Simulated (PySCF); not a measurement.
# WO3: changing the method

What do other methods print for WO3?

Computed with PySCF 2.14.0. Level: each script names its method and basis.

1 further run of the same task is left out (for a known fault of the program).

## 1. The starting structure

WO3: 4 atoms, charge 0, spin multiplicity 1.

Bond lengths: W1–O2 1.737 Å, W1–O3 1.737 Å, W1–O4 1.737 Å. Angles: O2–W1–O3 106.2°, O2–W1–O4 106.2°, O3–W1–O4 106.2°.

## 2. Base script

The input, input.py:

```python
from pyscf import gto, scf
from pyscf.hessian import thermo

mol = gto.M(
    atom='W 0 0 -0.138; O 1.6037 0 0.5291; O -0.8019 1.3889 0.5291; O -0.8019 -1.3889 0.5291',
    basis='sbkjc',
    ecp={'W': 'sbkjc', 'O': 'sbkjc'},
    charge=0,
    spin=0,
    symmetry=True,
    verbose=4,
)
mf = scf.RHF(mol)
mf.level_shift = 0.3
mf.kernel()
hess = mf.Hessian().kernel()
print('wavenumber (cm^-1) =', thermo.harmonic_analysis(mol, hess)['freq_wavenumber'].round(1))
mf.dip_moment()
print('orbital energies (hartree):', mf.mo_energy[..., max(0, mol.nelec[1]-3):mol.nelec[0]+3].round(4))
```

Started as:

```
> OMP_NUM_THREADS=1 python input.py
```

What it wrote (excerpt; [...] marks lines left out):

```text
[lines on the frontier levels of each cycle are left out]
PySCF version 2.14.0

[INPUT] verbose = 4
[INPUT] num. atoms = 4
[INPUT] num. electrons = 32
[INPUT] charge = 0
[INPUT] spin (= nelec alpha-beta = 2S) = 0
[INPUT] symmetry True subgroup None
[INPUT] Mole.unit = angstrom
[INPUT] Symbol           X                Y                Z      unit          X                Y                Z       unit  Magmom
[INPUT]  1 W      0.000000000000   0.000000000000  -0.138000000000 AA    0.000000000000   0.000000000000  -0.260782205190 Bohr   0.0
[INPUT]  2 O      1.603700000000   0.000000000000   0.529100000000 AA    3.030553785965   0.000000000000   0.999854092507 Bohr   0.0
[INPUT]  3 O     -0.801900000000   1.388900000000   0.529100000000 AA   -1.515371379289   2.624640614408   0.999854092507 Bohr   0.0
[INPUT]  4 O     -0.801900000000  -1.388900000000   0.529100000000 AA   -1.515371379289  -2.624640614408   0.999854092507 Bohr   0.0

nuclear repulsion = 97.3480118998403
point group symmetry = Cs
symmetry origin: [-1.54263357e-05  0.00000000e+00  4.79450514e-02]
symmetry axis x: [1.76757478e-05 1.11022302e-16 1.00000000e+00]
symmetry axis y: [ 1.00000000e+00 -2.51915523e-13 -1.76757478e-05]
symmetry axis z: [2.51915522e-13 1.00000000e+00 5.29460217e-25]
num. orbitals of irrep A' = 35
num. orbitals of irrep A" = 20
number of shells = 23
number of NR pGTOs = 101
number of NR cGTOs = 55
basis = sbkjc
ecp = {'W': 'sbkjc', 'O': 'sbkjc'}

******** <class 'pyscf.scf.hf_symm.SymAdaptedRHF'> ********
method = SymAdaptedRHF
initial guess = minao
damping factor = 0
level_shift factor = 0.3
DIIS = <class 'pyscf.scf.diis.CDIIS'>
diis_start_cycle = 1
diis_space = 8
diis_damp = 0
SCF conv_tol = 1e-09
SCF conv_tol_grad = None
SCF max_cycles = 50
direct_scf = True
direct_scf_tol = 1e-13
Freeze 0 electrons in irreps []
    32 free electrons in irreps A' A"
Set gradient conv threshold to 3.16228e-05
Initial guess from minao.
init E= -108.964183087394
cycle= 1 E= -113.242993395104  delta_E= -4.28  |g|= 1.68  |ddm|= 4.62
cycle= 2 E= -113.604057264743  delta_E= -0.361  |g|= 1.45  |ddm|= 2.99
cycle= 3 E= -113.993389517426  delta_E= -0.389  |g|= 0.351  |ddm|= 0.753
cycle= 4 E= -114.028482465066  delta_E= -0.0351  |g|= 0.0804  |ddm|= 0.263
cycle= 5 E= -114.033391387792  delta_E= -0.00491  |g|= 0.0387  |ddm|= 0.153
cycle= 6 E= -114.035521217491  delta_E= -0.00213  |g|= 0.0306  |ddm|= 0.0981
cycle= 7 E= -114.03694886861  delta_E= -0.00143  |g|= 0.0152  |ddm|= 0.0958
cycle= 8 E= -114.037364170769  delta_E= -0.000415  |g|= 0.0067  |ddm|= 0.057
cycle= 9 E= -114.037458238622  delta_E= -9.41e-05  |g|= 0.00378  |ddm|= 0.0283
cycle= 10 E= -114.037480428778  delta_E= -2.22e-05  |g|= 0.00228  |ddm|= 0.0128
cycle= 11 E= -114.03748716643  delta_E= -6.74e-06  |g|= 0.00115  |ddm|= 0.00618
cycle= 12 E= -114.037489286698  delta_E= -2.12e-06  |g|= 0.000616  |ddm|= 0.00345
cycle= 13 E= -114.037489915594  delta_E= -6.29e-07  |g|= 0.000276  |ddm|= 0.002
cycle= 14 E= -114.037490052987  delta_E= -1.37e-07  |g|= 0.000147  |ddm|= 0.000965
cycle= 15 E= -114.03749008236  delta_E= -2.94e-08  |g|= 7.29e-05  |ddm|= 0.000428
cycle= 16 E= -114.037490089123  delta_E= -6.76e-09  |g|= 3.86e-05  |ddm|= 0.000184
cycle= 17 E= -114.037490091284  delta_E= -2.16e-09  |g|= 1.95e-05  |ddm|= 0.000105
cycle= 18 E= -114.037490091924  delta_E= -6.41e-10  |g|= 1.2e-05  |ddm|= 5.95e-05
Extra cycle  E= -114.037490092106  delta_E= -1.82e-10  |g|= 1.09e-05  |ddm|= 2.99e-05
converged SCF energy = -114.037490092106
wavenumber (cm^-1) = [ 316.9  362.1  362.1  919.1  919.2 1033.5]
Dipole moment(X, Y, Z, Debye):  0.00055, -0.00000, -7.35017
orbital energies (hartree): [-0.4868 -0.4868 -0.4868 -0.1044  0.0076  0.0076]
```

It took 24 s on 1 thread of Arm Neoverse N1, shared host; peak memory 0.13 GiB.

Base result: E(SCF) = -114.037490 Eh, μ = 7.35 D, wavenumbers 317, 362, 362, 919, 919, 1034 cm⁻¹.

## 3. TDA

Run 1 changes step after the SCF: frequency → tda; number of roots: none → 3.

input.py, as its differences from that of step 2:

```diff
@@ -1,3 +1,2 @@
-from pyscf import gto, scf
-from pyscf.hessian import thermo
+from pyscf import gto, scf, tdscf
 
@@ -15,4 +14,6 @@
 mf.kernel()
-hess = mf.Hessian().kernel()
-print('wavenumber (cm^-1) =', thermo.harmonic_analysis(mol, hess)['freq_wavenumber'].round(1))
+td = tdscf.TDA(mf)
+td.nstates = 3
+td.kernel()
+td.analyze(verbose=3)
 mf.dip_moment()
```

Started as:

```
> OMP_NUM_THREADS=1 python input.py
```

What it wrote (excerpt; [...] marks lines left out):

```text
[lines on the frontier levels of each cycle are left out]
[... 47 set-up lines left out, the same as in an earlier log ...]
init E= -108.964183087394
cycle= 1 E= -113.242993395104  delta_E= -4.28  |g|= 1.68  |ddm|= 4.62
cycle= 2 E= -113.604057264743  delta_E= -0.361  |g|= 1.45  |ddm|= 2.99
cycle= 3 E= -113.993389517426  delta_E= -0.389  |g|= 0.351  |ddm|= 0.753
cycle= 4 E= -114.028482465066  delta_E= -0.0351  |g|= 0.0804  |ddm|= 0.263
cycle= 5 E= -114.033391387792  delta_E= -0.00491  |g|= 0.0387  |ddm|= 0.153
cycle= 6 E= -114.035521217491  delta_E= -0.00213  |g|= 0.0306  |ddm|= 0.0981
cycle= 7 E= -114.03694886861  delta_E= -0.00143  |g|= 0.0152  |ddm|= 0.0958
cycle= 8 E= -114.037364170769  delta_E= -0.000415  |g|= 0.0067  |ddm|= 0.057
cycle= 9 E= -114.037458238622  delta_E= -9.41e-05  |g|= 0.00378  |ddm|= 0.0283
cycle= 10 E= -114.037480428778  delta_E= -2.22e-05  |g|= 0.00228  |ddm|= 0.0128
cycle= 11 E= -114.03748716643  delta_E= -6.74e-06  |g|= 0.00115  |ddm|= 0.00618
cycle= 12 E= -114.037489286698  delta_E= -2.12e-06  |g|= 0.000616  |ddm|= 0.00345
cycle= 13 E= -114.037489915594  delta_E= -6.29e-07  |g|= 0.000276  |ddm|= 0.002
cycle= 14 E= -114.037490052987  delta_E= -1.37e-07  |g|= 0.000147  |ddm|= 0.000965
cycle= 15 E= -114.03749008236  delta_E= -2.94e-08  |g|= 7.29e-05  |ddm|= 0.000428
cycle= 16 E= -114.037490089123  delta_E= -6.76e-09  |g|= 3.86e-05  |ddm|= 0.000184
cycle= 17 E= -114.037490091284  delta_E= -2.16e-09  |g|= 1.95e-05  |ddm|= 0.000105
cycle= 18 E= -114.037490091924  delta_E= -6.41e-10  |g|= 1.2e-05  |ddm|= 5.95e-05
Extra cycle  E= -114.037490092106  delta_E= -1.82e-10  |g|= 1.09e-05  |ddm|= 2.99e-05
converged SCF energy = -114.037490092106

******** <class 'pyscf.tdscf.rhf.TDA'> for <class 'pyscf.scf.hf_symm.SymAdaptedRHF'> ********
nstates = 3 singlet
deg_eia_thresh = 1.000e-03
wfnsym = None
conv_tol = 1e-05
eigh lindep = 1e-12
eigh level_shift = 0
eigh max_cycle = 100

Excitation energies (eV)
[3.8390928  3.97766078 3.9777692 ]

** Singlet excitation energies and oscillator strengths **
Excited State   1:   A"      3.83909 eV    322.95 nm  f=0.0000
Excited State   2:   A"      3.97766 eV    311.70 nm  f=0.0181
Excited State   3:   A'      3.97777 eV    311.69 nm  f=0.0181
Dipole moment(X, Y, Z, Debye):  0.00055, -0.00000, -7.35017
orbital energies (hartree): [-0.4868 -0.4868 -0.4868 -0.1044  0.0076  0.0076]
```

Run time: 3.9 s. Hardware: 1 thread of Arm Neoverse N1, shared host.

Result: E(SCF) = -114.037490 Eh (no change), μ = 7.35 D, excitations 3.84, 3.98, 3.98 eV.

The absorption lines that the run found.

excitation energy (eV) (relative intensity): 3.98 (100), 3.98 (100)

## 4. MP2

Run 2 changes step after the SCF: frequency → mp2.

input.py, as its differences from that of step 2:

```diff
@@ -1,3 +1,2 @@
-from pyscf import gto, scf
-from pyscf.hessian import thermo
+from pyscf import gto, scf, mp
 
@@ -15,4 +14,3 @@
 mf.kernel()
-hess = mf.Hessian().kernel()
-print('wavenumber (cm^-1) =', thermo.harmonic_analysis(mol, hess)['freq_wavenumber'].round(1))
+mp.MP2(mf).kernel()
 mf.dip_moment()
```

Started as:

```
> OMP_NUM_THREADS=1 python input.py
```

What it wrote (excerpt; [...] marks lines left out):

```text
[lines on the frontier levels of each cycle are left out]
[... 47 set-up lines left out, the same as in an earlier log ...]
init E= -108.964183087394
cycle= 1 E= -113.242993395104  delta_E= -4.28  |g|= 1.68  |ddm|= 4.62
cycle= 2 E= -113.604057264743  delta_E= -0.361  |g|= 1.45  |ddm|= 2.99
cycle= 3 E= -113.993389517426  delta_E= -0.389  |g|= 0.351  |ddm|= 0.753
cycle= 4 E= -114.028482465066  delta_E= -0.0351  |g|= 0.0804  |ddm|= 0.263
cycle= 5 E= -114.033391387792  delta_E= -0.00491  |g|= 0.0387  |ddm|= 0.153
cycle= 6 E= -114.035521217491  delta_E= -0.00213  |g|= 0.0306  |ddm|= 0.0981
cycle= 7 E= -114.03694886861  delta_E= -0.00143  |g|= 0.0152  |ddm|= 0.0958
cycle= 8 E= -114.037364170769  delta_E= -0.000415  |g|= 0.0067  |ddm|= 0.057
cycle= 9 E= -114.037458238622  delta_E= -9.41e-05  |g|= 0.00378  |ddm|= 0.0283
cycle= 10 E= -114.037480428778  delta_E= -2.22e-05  |g|= 0.00228  |ddm|= 0.0128
cycle= 11 E= -114.03748716643  delta_E= -6.74e-06  |g|= 0.00115  |ddm|= 0.00618
cycle= 12 E= -114.037489286698  delta_E= -2.12e-06  |g|= 0.000616  |ddm|= 0.00345
cycle= 13 E= -114.037489915594  delta_E= -6.29e-07  |g|= 0.000276  |ddm|= 0.002
cycle= 14 E= -114.037490052987  delta_E= -1.37e-07  |g|= 0.000147  |ddm|= 0.000965
cycle= 15 E= -114.03749008236  delta_E= -2.94e-08  |g|= 7.29e-05  |ddm|= 0.000428
cycle= 16 E= -114.037490089123  delta_E= -6.76e-09  |g|= 3.86e-05  |ddm|= 0.000184
cycle= 17 E= -114.037490091284  delta_E= -2.16e-09  |g|= 1.95e-05  |ddm|= 0.000105
cycle= 18 E= -114.037490091924  delta_E= -6.41e-10  |g|= 1.2e-05  |ddm|= 5.95e-05
Extra cycle  E= -114.037490092106  delta_E= -1.82e-10  |g|= 1.09e-05  |ddm|= 2.99e-05
converged SCF energy = -114.037490092106

******** <class 'pyscf.mp.mp2.RMP2'> ********
nocc = 16, nmo = 55
E(RMP2) = -114.751639956189  E_corr = -0.714149864083323
E(SCS-RMP2) = -114.703002860959  E_corr = -0.66551276885252
E_corr(same-spin) = -0.220923540054771
E_corr(oppo-spin) = -0.493226324028552
Dipole moment(X, Y, Z, Debye):  0.00055, -0.00000, -7.35017
orbital energies (hartree): [-0.4868 -0.4868 -0.4868 -0.1044  0.0076  0.0076]
```

Wall time 1.7 s (1 thread of Arm Neoverse N1, shared host).

Result: E(SCF) = -114.037490 Eh (no change), E(MP2) − E(SCF) = -0.71415 Eh, μ = 7.35 D (of the SCF density).

## 5. Revtpss (RKS)

Run 3 changes functional: none (Hartree–Fock) → revtpss; SCF type: RHF → RKS; step after the SCF: frequency → analyze.

The input, input.py:

```python
from pyscf import gto, dft

mol = gto.M(
    atom='W 0 0 -0.138; O 1.6037 0 0.5291; O -0.8019 1.3889 0.5291; O -0.8019 -1.3889 0.5291',
    basis='sbkjc',
    ecp={'W': 'sbkjc', 'O': 'sbkjc'},
    charge=0,
    spin=0,
    symmetry=True,
    verbose=4,
)
mf = dft.RKS(mol, xc='revtpss')
mf.level_shift = 0.3
mf.kernel()
mf.mulliken_pop()
mf.dip_moment()
print('orbital energies (hartree):', mf.mo_energy[..., max(0, mol.nelec[1]-3):mol.nelec[0]+3].round(4))
```

Started as:

```
> OMP_NUM_THREADS=1 python input.py
```

What it wrote:

```text
[... 29 set-up lines left out, the same as in an earlier log ...]
******** <class 'pyscf.dft.rks_symm.SymAdaptedRKS'> ********
method = SymAdaptedRKS
[... 12 set-up lines left out, the same as in an earlier log ...]
XC library pyscf.dft.libxc version 7.0.0
    S. Lehtola, C. Steigemann, M. J.T. Oliveira, and M. A.L. Marques.,  SoftwareX 7, 1–5 (2018)
XC functionals = revtpss
    J. P. Perdew, A. Ruzsinszky, G. I. Csonka, L. A. Constantin, and J. Sun.,  Phys. Rev. Lett. 103, 026403 (2009)
    J. P. Perdew, A. Ruzsinszky, G. I. Csonka, L. A. Constantin, and J. Sun.,  Phys. Rev. Lett. 106, 179902 (2011)
    J. P. Perdew, A. Ruzsinszky, G. I. Csonka, L. A. Constantin, and J. Sun.,  Phys. Rev. Lett. 103, 026403 (2009)
    J. P. Perdew, A. Ruzsinszky, G. I. Csonka, L. A. Constantin, and J. Sun.,  Phys. Rev. Lett. 106, 179902 (2011)
radial grids:
    Treutler-Ahlrichs [JCP 102, 346 (1995); DOI:10.1063/1.469408] (M4) radial grids
[... 1 set-up line left out, the same as in an earlier log ...]
becke partition: Becke, JCP 88, 2547 (1988); DOI:10.1063/1.454033
pruning grids: <function nwchem_prune>
grids dens level: 3
symmetrized grids: True
atomic radii adjust function: <function treutler_atomic_radii_adjust>
small_rho_cutoff = 0
[... 4 set-up lines left out, the same as in an earlier log ...]
tot grids = 66560
init E= -111.886424391027
HOMO (A') = 0.202853413050579  LUMO (A') = 0.352254512787588  gap/eV = 4.06541
cycle= 1 E= -114.4523113029  delta_E= -2.57  |g|=  1.8  |ddm|=  4.8
HOMO (A") = -0.356745797884203  LUMO (A') = -0.291860346222122  gap/eV = 1.76562
cycle= 2 E= -112.709760293529  delta_E= 1.74  |g|= 3.59  |ddm|= 4.83
HOMO (A") = -0.421848178209848  LUMO (A') = -0.0357816601339618  gap/eV = 10.50541
cycle= 3 E= -114.981325146998  delta_E= -2.27  |g|= 1.53  |ddm|= 1.67
HOMO (A") = -0.265851445382054  LUMO (A') = 0.0882952507176045  gap/eV = 9.63682
cycle= 4 E= -115.379070385681  delta_E= -0.398  |g|= 0.867  |ddm|= 0.758
HOMO (A") = -0.280904369957077  LUMO (A') = 0.0964434090003379  gap/eV = 10.26816
cycle= 5 E= -115.52769859392  delta_E= -0.149  |g|= 0.336  |ddm|= 0.387
HOMO (A") = -0.278441103020775  LUMO (A') = 0.0933618249973698  gap/eV = 10.11727
cycle= 6 E= -115.552174131536  delta_E= -0.0245  |g|= 0.132  |ddm|= 0.154
HOMO (A") = -0.278121029839716  LUMO (A') = 0.0940162962426276  gap/eV = 10.12637
cycle= 7 E= -115.556695929684  delta_E= -0.00452  |g|= 0.0449  |ddm|= 0.0758
HOMO (A") = -0.277800331042835  LUMO (A') = 0.0937877953015085  gap/eV = 10.11143
cycle= 8 E= -115.557421500224  delta_E= -0.000726  |g|= 0.00902  |ddm|= 0.0382
HOMO (A") = -0.277004811623009  LUMO (A') = 0.0926200361839919  gap/eV = 10.05800
cycle= 9 E= -115.557507194904  delta_E= -8.57e-05  |g|= 0.0053  |ddm|= 0.0182
HOMO (A") = -0.276993498331645  LUMO (A') = 0.0920624487665882  gap/eV = 10.04252
cycle= 10 E= -115.557526380136  delta_E= -1.92e-05  |g|= 0.00737  |ddm|= 0.011
HOMO (A") = -0.277198998568054  LUMO (A') = 0.0922522187698376  gap/eV = 10.05328
cycle= 11 E= -115.557545297278  delta_E= -1.89e-05  |g|= 0.00402  |ddm|= 0.00618
HOMO (A") = -0.277137999543334  LUMO (A') = 0.0922701769652829  gap/eV = 10.05211
cycle= 12 E= -115.557551976215  delta_E= -6.68e-06  |g|= 0.00258  |ddm|= 0.00392
HOMO (A") = -0.277116193563911  LUMO (A') = 0.0922722170449433  gap/eV = 10.05157
cycle= 13 E= -115.557554696304  delta_E= -2.72e-06  |g|= 0.0018  |ddm|= 0.00256
HOMO (A") = -0.277119769470691  LUMO (A') = 0.092268264620492  gap/eV = 10.05156
cycle= 14 E= -115.557555934998  delta_E= -1.24e-06  |g|= 0.00121  |ddm|= 0.00172
HOMO (A") = -0.277112348816979  LUMO (A') = 0.0922703817415571  gap/eV = 10.05142
cycle= 15 E= -115.557556486497  delta_E= -5.51e-07  |g|= 0.000809  |ddm|= 0.00116
HOMO (A") = -0.277106481936668  LUMO (A') = 0.0922725917281384  gap/eV = 10.05132
cycle= 16 E= -115.55755673424  delta_E= -2.48e-07  |g|= 0.000545  |ddm|= 0.000792
HOMO (A") = -0.27710729589563  LUMO (A') = 0.0922702583568515  gap/eV = 10.05128
cycle= 17 E= -115.557556846726  delta_E= -1.12e-07  |g|= 0.000366  |ddm|= 0.000542
HOMO (A") = -0.277103509687771  LUMO (A') = 0.0922701684238865  gap/eV = 10.05117
cycle= 18 E= -115.557556896405  delta_E= -4.97e-08  |g|= 0.000264  |ddm|= 0.000372
HOMO (A") = -0.277103633495849  LUMO (A') = 0.0922699018579842  gap/eV = 10.05117
cycle= 19 E= -115.557556920612  delta_E= -2.42e-08  |g|= 0.000188  |ddm|= 0.000259
HOMO (A") = -0.277102918380287  LUMO (A') = 0.092270983409299  gap/eV = 10.05118
cycle= 20 E= -115.55755693285  delta_E= -1.22e-08  |g|= 0.000128  |ddm|= 0.000184
HOMO (A") = -0.277102645184532  LUMO (A') = 0.092271031690597  gap/eV = 10.05117
cycle= 21 E= -115.557556938603  delta_E= -5.75e-09  |g|= 8.82e-05  |ddm|= 0.00013
HOMO (A") = -0.277102710430353  LUMO (A') = 0.0922708731127835  gap/eV = 10.05117
cycle= 22 E= -115.55755694139  delta_E= -2.79e-09  |g|= 6.11e-05  |ddm|= 9.16e-05
HOMO (A") = -0.27710255756428  LUMO (A') = 0.0922708851191367  gap/eV = 10.05116
cycle= 23 E= -115.557556942741  delta_E= -1.35e-09  |g|= 4.28e-05  |ddm|= 6.5e-05
HOMO (A") = -0.277102482243481  LUMO (A') = 0.0922708390147724  gap/eV = 10.05116
cycle= 24 E= -115.557556943402  delta_E= -6.61e-10  |g|= 3.06e-05  |ddm|= 4.61e-05
HOMO (A") = -0.277107020958645  LUMO (A') = -0.207725760801383  gap/eV = 1.88796
Extra cycle  E= -115.557556938762  delta_E= 4.64e-09  |g|= 0.000155  |ddm|= 0.000202
converged SCF energy = -115.557556938762
 ** Mulliken pop  **
pop of  0 W 5s            2.02327
pop of  0 W 6s            0.37499
pop of  0 W 7s           -0.04773
pop of  0 W 8s            0.02878
pop of  0 W 5px           2.02970
pop of  0 W 5py           2.02970
pop of  0 W 5pz           2.01711
pop of  0 W 6px           0.16415
pop of  0 W 6py           0.16415
pop of  0 W 6pz           0.07025
pop of  0 W 7px           0.01465
pop of  0 W 7py           0.01465
pop of  0 W 7pz           0.00377
pop of  0 W 8px          -0.00295
pop of  0 W 8py          -0.00295
pop of  0 W 8pz          -0.00202
pop of  0 W 5dxy          0.67265
pop of  0 W 5dyz          0.66477
pop of  0 W 5dz^2         0.54491
pop of  0 W 5dxz          0.66478
pop of  0 W 5dx2-y2       0.67265
pop of  0 W 6dxy          0.17548
pop of  0 W 6dyz          0.16054
pop of  0 W 6dz^2         0.18263
pop of  0 W 6dxz          0.16052
pop of  0 W 6dx2-y2       0.17549
pop of  0 W 7dxy          0.01529
pop of  0 W 7dyz          0.01072
pop of  0 W 7dz^2         0.00968
pop of  0 W 7dxz          0.01072
pop of  0 W 7dx2-y2       0.01529
pop of  1 O 2s            1.44431
pop of  1 O 3s            0.48217
pop of  1 O 2px           1.10272
pop of  1 O 2py           1.20904
pop of  1 O 2pz           1.10446
pop of  1 O 3px           0.24629
pop of  1 O 3py           0.38943
pop of  1 O 3pz           0.34969
pop of  2 O 2s            1.44431
pop of  2 O 3s            0.48217
pop of  2 O 2px           1.18246
pop of  2 O 2py           1.12928
pop of  2 O 2pz           1.10445
pop of  2 O 3px           0.35366
pop of  2 O 3py           0.28209
pop of  2 O 3pz           0.34971
pop of  3 O 2s            1.44431
pop of  3 O 3s            0.48217
pop of  3 O 2px           1.18246
pop of  3 O 2py           1.12928
pop of  3 O 2pz           1.10445
pop of  3 O 3px           0.35366
pop of  3 O 3py           0.28209
pop of  3 O 3pz           0.34971
 ** Mulliken atomic charges  **
charge of    0W =      0.98436
charge of    1O =     -0.32811
charge of    2O =     -0.32812
charge of    3O =     -0.32812
Dipole moment(X, Y, Z, Debye):  0.00039,  0.00000, -5.88132
orbital energies (hartree): [-0.2932 -0.2932 -0.2771 -0.2077 -0.1206 -0.1206]
```

Wall time 15 s (1 thread of Arm Neoverse N1, shared host); peak memory 0.29 GiB.

Result: E(SCF) = -115.557557 Eh, μ = 5.88 D.

## 6. All runs together

```tsv
run	E(SCF) (hartree)	from base (eV)	cycles	gap (eV)	SCF dipole (D)	after the SCF
base	-114.037490	0	18	10.41	7.35	highest mode 1034 cm⁻¹
TDA	-114.037490	0.0000	18	10.41	7.35	lowest root found 3.84 eV
MP2	-114.037490	0.0000	18	10.41	7.35	MP2 correlation -19.433 eV
revtpss (RKS)	-115.557557	not comparable	24	1.89	5.88	n/a
```

Wall time on 1 thread of Arm Neoverse N1, shared host, start-up included: base 24 s; TDA 3.9 s; MP2 1.7 s; revtpss (RKS) 15 s.

**Reading.** A lower total energy from another functional means nothing by itself.
